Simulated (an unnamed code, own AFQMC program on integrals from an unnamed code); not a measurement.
# AlBGeH (quartet): quantum Monte Carlo beside coupled cluster at distance Al1–H4 = 1.969 Å, cc-pVDZ

Aim: compute AlBGeH (quartet) with auxiliary-field quantum Monte Carlo on the same integrals as coupled cluster, and set the energies side by side.

The runs use the unnamed code, Gaussian basis, and an in-house AFQMC program on its integrals; all values are calculated; cc-pVDZ, frozen cores.

The runs, in order: PBE (unrestricted); r2SCAN (unrestricted); PBE0 (unrestricted); B3LYP (unrestricted); wB97M-V (unrestricted); B2PLYP (unrestricted); CCSD(T) on UHF; CCSDT(Q) on UHF; Phaseless AFQMC, CISD trial on UHF; Phaseless AFQMC, single-determinant trial on UHF; Free-projection AFQMC, CISD trial on UHF.

### 1 The system

The geometry derives from a PBE0/def2-TZVP stationary point (not a proven minimum). One bond is set to the value named and the two fragments are kept rigid. No spin-orbit coupling is included. The filled d shell of Ge may be among the frozen orbitals whatever the setting's name suggests.

4 atoms, charge 0, spin multiplicity 4.

Atoms are counted from 1 here; the program's logs count them from 0.

Bond lengths: Al1–Ge2 2.450 Å, Al1–B3 2.202 Å, Al1–H4 1.969 Å, Ge2–B3 2.069 Å. Angles: Ge2–Al1–B3 52.5°, Ge2–Al1–H4 171.3°, B3–Al1–H4 136.2°, Al1–Ge2–B3 57.6°, Al1–B3–Ge2 69.9°.

### 2 PBE (unrestricted)

The input, in.yaml:

```yaml
crystal:
  periodic: [false, false, false]
  atoms:
    - {symbol: Al, position_ang: [0.000000, 0.225721, 1.702500]}
    - {symbol: Ge, position_ang: [0.000000, 0.141067, -0.745836]}
    - {symbol: B, position_ang: [0.000000, -1.566277, 0.423197]}
    - {symbol: H, position_ang: [0.000000, 0.590881, 3.637344]}
basis:
  gaussian: {orbitals: cc-pVDZ}
magnetization: {spin_polarized: true, initial_magnetization: 3}
hamiltonian: {xc: {name: PBE}}
output: {orbitals: {seedname: orbitals}}
```

Run with:

```bash
> dft run in.yaml --threads 1 --pin off --events-out ev --progress --plain --max-ram 1382MiB
```

Standard output:

```text
Functional definition: PBE
  name "PBE"
  cite "Perdew, Burke & Ernzerhof, Phys. Rev. Lett. 77, 3865 (1996) doi:10.1103/PhysRevLett.77.3865"
  parent pbe
  parameter kappa = 0.804
  parameter beta = 0.06672455060314922
  exchange = pbe_x(kappa = kappa, mu = beta*pi^2/3)
  correlation = pbe_c(beta = beta)
840 factors; their error is unknown
mean field evaluation 1: about -63784.9072 eV, gradient 2.1e1 eV
mean field evaluation 2: about -63762.7784 eV, gradient 4.3e1 eV
mean field evaluation 4: about -63788.4417 eV, gradient 3.2e0 eV
mean field evaluation 8: about -63788.5524 eV, gradient 1.4e-1 eV
mean field evaluation 16: about -63788.5187 eV, gradient 2.6e-4 eV
mean field evaluation 32: about -63788.5185 eV, gradient 7.6e-2 eV
mean field evaluation 64: about -63788.0766 eV, gradient 1.3e0 eV
mean field evaluation 96: about -63787.4095 eV, gradient 1.7e0 eV
mean field -63788.51865447 eV, -2344.1848231408 hartree, gradient 3.1e-5 eV, S^2 3.756187; 10 other end points of the search recorded, 0 dependent functions left out
reference -63788.51868955 eV, -2344.1848244302 hartree; 27, 24 occupied and 37, 40 virtual orbitals, 840 factors
Total energy: -63788.51868955 eV, -2344.1848244302 hartree
```

Wall time 6.5 s (1 thread of Intel Xeon 6975P-C (Granite Rapids), shared host).

From the report: ⟨S²⟩ of the determinant 3.756 (pure quartet: 3.75).

### 3 r2SCAN (unrestricted)

in.yaml, as its differences from that of step 2:

```diff
@@ -10,3 +10,2 @@
 magnetization: {spin_polarized: true, initial_magnetization: 3}
-hamiltonian: {xc: {name: PBE}}
-output: {orbitals: {seedname: orbitals}}
+hamiltonian: {xc: {name: r2SCAN}}
```

Same command.

Standard output, cut to the lines that bear on the results:

```text
Functional definition: r2SCAN
  name "r2SCAN"
  cite "Furness, Kaplan, Ning, Perdew & Sun, J. Phys. Chem. Lett. 11, 8208 (2020) doi:10.1021/acs.jpclett.0c02405"
  cite "Furness, Kaplan, Ning, Perdew & Sun, J. Phys. Chem. Lett. 11, 9248 (2020) doi:10.1021/acs.jpclett.0c03077"
  parent r2scan
[...]
840 factors; their error is unknown
[...]
mean field -63800.34378439 eV, -2344.6193886502 hartree, gradient 1.1e-5 eV, S^2 3.765992; 7 other end points of the search recorded, 0 dependent functions left out
reference -63800.34379768 eV, -2344.6193891385 hartree; 27, 24 occupied and 37, 40 virtual orbitals, 840 factors
Total energy: -63800.34379768 eV, -2344.6193891385 hartree
```

Run time: 10 s. Hardware: 1 thread of Intel Xeon 6975P-C (Granite Rapids), shared host.

From the report: ⟨S²⟩ of the determinant 3.766 (pure quartet: 3.75).

### 4 PBE0 (unrestricted)

in.yaml, as its differences from that of step 3:

```diff
@@ -10,2 +10,3 @@
 magnetization: {spin_polarized: true, initial_magnetization: 3}
-hamiltonian: {xc: {name: r2SCAN}}
+hamiltonian: {xc: {name: PBE0}}
+output: {orbitals: {seedname: orbitals}}
```

Same command.

Standard output:

```text
Functional definition: PBE0
  name "PBE0"
  cite "Adamo & Barone, J. Chem. Phys. 110, 6158 (1999) doi:10.1063/1.478522"
  cite "Perdew, Burke & Ernzerhof, Phys. Rev. Lett. 77, 3865 (1996) doi:10.1103/PhysRevLett.77.3865"
  parent pbe
  parameter a = 0.25
  parameter kappa = 0.804
  parameter beta = 0.06672455060314922
  exchange = (1 - a)*pbe_x(kappa = kappa, mu = beta*pi^2/3) + a*exact_x
  correlation = pbe_c(beta = beta)
686 factors; integrals over basis functions are off by at most 1.0e-3 eV
mean field evaluation 1: about -63788.7709 eV, gradient 1.4e1 eV
mean field evaluation 2: about -63786.4258 eV, gradient 2.0e1 eV
mean field evaluation 4: about -63790.5562 eV, gradient 1.3e0 eV
mean field evaluation 8: about -63790.6064 eV, gradient 6.2e-2 eV
mean field evaluation 16: about -63790.6066 eV, gradient 7.2e-4 eV
mean field -63790.60661925 eV, -2344.2615544311 hartree, gradient 1.9e-5 eV, S^2 3.760287; 1 other end points of the search recorded, 0 dependent functions left out
reference -63790.60664554 eV, -2344.2615553976 hartree; 27, 24 occupied and 37, 40 virtual orbitals, 686 factors
Total energy: -63790.60664554 eV, -2344.2615553976 hartree
```

Run time: 2.4 s. Hardware: 1 thread of Intel Xeon 6975P-C (Granite Rapids), shared host.

From the report: ⟨S²⟩ of the determinant 3.760 (pure quartet: 3.75).

### 5 B3LYP (unrestricted)

in.yaml, as its differences from that of step 4:

```diff
@@ -10,3 +10,2 @@
 magnetization: {spin_polarized: true, initial_magnetization: 3}
-hamiltonian: {xc: {name: PBE0}}
-output: {orbitals: {seedname: orbitals}}
+hamiltonian: {xc: {name: B3LYP}}
```

Launched as before.

Standard output, cut to the lines that bear on the results:

```text
Functional definition: B3LYP
  name "B3LYP"
  cite "Stephens, Devlin, Chabalowski & Frisch, J. Phys. Chem. 98, 11623 (1994) doi:10.1021/j100096a001"
  cite "Becke, Phys. Rev. A 38, 3098 (1988) doi:10.1103/PhysRevA.38.3098"
  cite "Lee, Yang & Parr, Phys. Rev. B 37, 785 (1988) doi:10.1103/PhysRevB.37.785"
  cite "Vosko, Wilk & Nusair, Can. J. Phys. 58, 1200 (1980) doi:10.1139/p80-159"
[...]
686 factors; integrals over basis functions are off by at most 1.0e-3 eV
[...]
mean field -63803.52563315 eV, -2344.7363194353 hartree, gradient 2.7e-5 eV, S^2 3.757366; 1 other end points of the search recorded, 0 dependent functions left out
reference -63803.52584726 eV, -2344.7363273037 hartree; 27, 24 occupied and 37, 40 virtual orbitals, 686 factors
Total energy: -63803.52584726 eV, -2344.7363273037 hartree
```

Wall time 2.2 s (1 thread of Intel Xeon 6975P-C (Granite Rapids), shared host).

From the report: ⟨S²⟩ of the determinant 3.757 (pure quartet: 3.75).

### 6 wB97M-V (unrestricted)

in.yaml, as its differences from that of step 5:

```diff
@@ -10,2 +10,3 @@
 magnetization: {spin_polarized: true, initial_magnetization: 3}
-hamiltonian: {xc: {name: B3LYP}}
+hamiltonian: {xc: {name: wB97M-V}}
+output: {orbitals: {seedname: orbitals}}
```

The command is unchanged.

Standard output, cut to the lines that bear on the results:

```text
Functional definition: wB97M-V
  name "wB97M-V"
  cite "Mardirossian & Head-Gordon, J. Chem. Phys. 144, 214110 (2016) doi:10.1063/1.4952647"
  cite "Becke, J. Chem. Phys. 107, 8554 (1997) doi:10.1063/1.475007"
  cite "Vydrov & Van Voorhis, J. Chem. Phys. 133, 244103 (2010) doi:10.1063/1.3521275"
  # Of w^i u^j: cxij and so on, Table III.
[...]
  gx(w, u) = 1 - cx + cx01*u + cx10*w
  gss(w, u) = css00 + css04*u^4 + css10*w + css20*w^2 + css43*w^4*u^3
  gos(w, u) = cos00 + cos10*w + (cos20 + cos21*u)*w^2 + (cos60 + cos61*u)*w^6
[...]
      + integral(e_c_pw_mod_opposite_spin*gos(b97_w_opposite, b97_u_opposite)) + vv10(b, c)
686 factors; integrals over basis functions are off by at most 1.0e-3 eV
212 factors; integrals over basis functions are off by at most 9.6e-6 eV
[...]
mean field -63797.62011150 eV, -2344.5192955177 hartree, gradient 5.4e-5 eV, S^2 3.758528; 1 other end points of the search recorded, 0 dependent functions left out
reference -63797.62015015 eV, -2344.5192969379 hartree; 27, 24 occupied and 37, 40 virtual orbitals, 686 factors
Total energy: -63797.62015015 eV, -2344.5192969379 hartree
```

It took 8 s on 1 thread of Intel Xeon 6975P-C (Granite Rapids), shared host; peak memory 0.31 GiB.

From the report: ⟨S²⟩ of the determinant 3.759 (pure quartet: 3.75).

### 7 B2PLYP (unrestricted)

in.yaml, as its differences from that of step 6:

```diff
@@ -10,3 +10,3 @@
 magnetization: {spin_polarized: true, initial_magnetization: 3}
-hamiltonian: {xc: {name: wB97M-V}}
-output: {orbitals: {seedname: orbitals}}
+hamiltonian: {xc: {name: B2PLYP}}
+correlation: {electrons: outside_noble_gas}
```

The command is unchanged.

Standard output, cut to the lines that bear on the results:

```text
Functional definition: B2PLYP
  name "B2PLYP"
  cite "Grimme, J. Chem. Phys. 124, 034108 (2006) doi:10.1063/1.2148954"
  cite "Becke, Phys. Rev. A 38, 3098 (1988) doi:10.1103/PhysRevA.38.3098"
  cite "Lee, Yang & Parr, Phys. Rev. B 37, 785 (1988) doi:10.1103/PhysRevB.37.785"
[...]
686 factors; integrals over basis functions are off by at most 1.0e-3 eV
[...]
mean field -63784.34822793 eV, -2344.0315627925 hartree, gradient 8.8e-6 eV, S^2 3.765926; 2 other end points of the search recorded, 0 dependent functions left out
20 core orbitals not correlated: weight in the atoms' cores, before any rotation towards them, 0.999 or more for the frozen orbitals, at most 0.000 for the correlated occupied ones
reference -63784.34836392 eV, -2344.0315677900 hartree; 7, 4 occupied and 37, 40 virtual orbitals, 686 factors
second order -6.61761971 eV of doubles, -0.00000000 eV of singles
Total energy: -63786.13512125 eV, -2344.0972299105 hartree
```

Run time: 2.8 s. Hardware: 1 thread of Intel Xeon 6975P-C (Granite Rapids), shared host.

From the report: ⟨S²⟩ of the determinant 3.766 (pure quartet: 3.75).

### 8 CCSD(T) on UHF

in.yaml, as its differences from that of step 7:

```diff
@@ -10,3 +10,2 @@
 magnetization: {spin_polarized: true, initial_magnetization: 3}
-hamiltonian: {xc: {name: B2PLYP}}
-correlation: {electrons: outside_noble_gas}
+correlation: {method: ccsd_t, electrons: outside_noble_gas, hamiltonian_folder: ham}
```

Launched as before.

Standard output, cut to the lines that bear on the results:

```text
Functional definition: HF
  name "HF"
  cite "Fock, Z. Phys. 61, 126 (1930) doi:10.1007/BF01340294"
  parent pbe
[...]
686 factors; integrals over basis functions are off by at most 1.0e-3 eV
[...]
mean field -63738.78811314 eV, -2342.3572594555 hartree, gradient 2.7e-6 eV, S^2 3.791966; 10 other end points of the search recorded, 0 dependent functions left out
determinant -63738.78811314 eV, -2342.3572594555 hartree, with singles and doubles -63744.72358423 eV, -2342.5753839951 hartree
determinant -63737.76684882 eV, -2342.3197286839 hartree, with singles and doubles -63743.68712153 eV, -2342.5372946932 hartree
determinant -63737.42497050 eV, -2342.3071648876 hartree, with singles and doubles -63743.22053943 eV, -2342.5201481173 hartree
determinant -63736.55633087 eV, -2342.2752429701 hartree, with singles and doubles -63742.66747865 eV, -2342.4998235085 hartree
20 core orbitals not correlated: weight in the atoms' cores, before any rotation towards them, 1.000 or more for the frozen orbitals, at most 0.000 for the correlated occupied ones
reference -63738.78811314 eV, -2342.3572594555 hartree; 7, 4 occupied and 37, 40 virtual orbitals, 686 factors
second order -4.90186340 eV of doubles, -0.00000000 eV of singles
cycle   1  -5.93576435 eV  change   -2.9e-4 eV  update   2.2e-3
[...]
cycle   9  -5.93725101 eV  change    7.7e-7 eV  update   8.1e-6
perturbative correction -0.33216165 eV, -0.0122067155 hartree
Total energy: -63745.05752580 eV, -2342.5876561211 hartree
```

It took 7.5 s on 1 thread of Intel Xeon 6975P-C (Granite Rapids), shared host.

From the report: ⟨S²⟩ of the determinant 3.792 (pure quartet: 3.75); correlation -6.2694 eV; T1 0.031; largest double amplitude 0.06.

This run also writes the integrals to the folder ham.

(Part 1 of 2 ends here.)
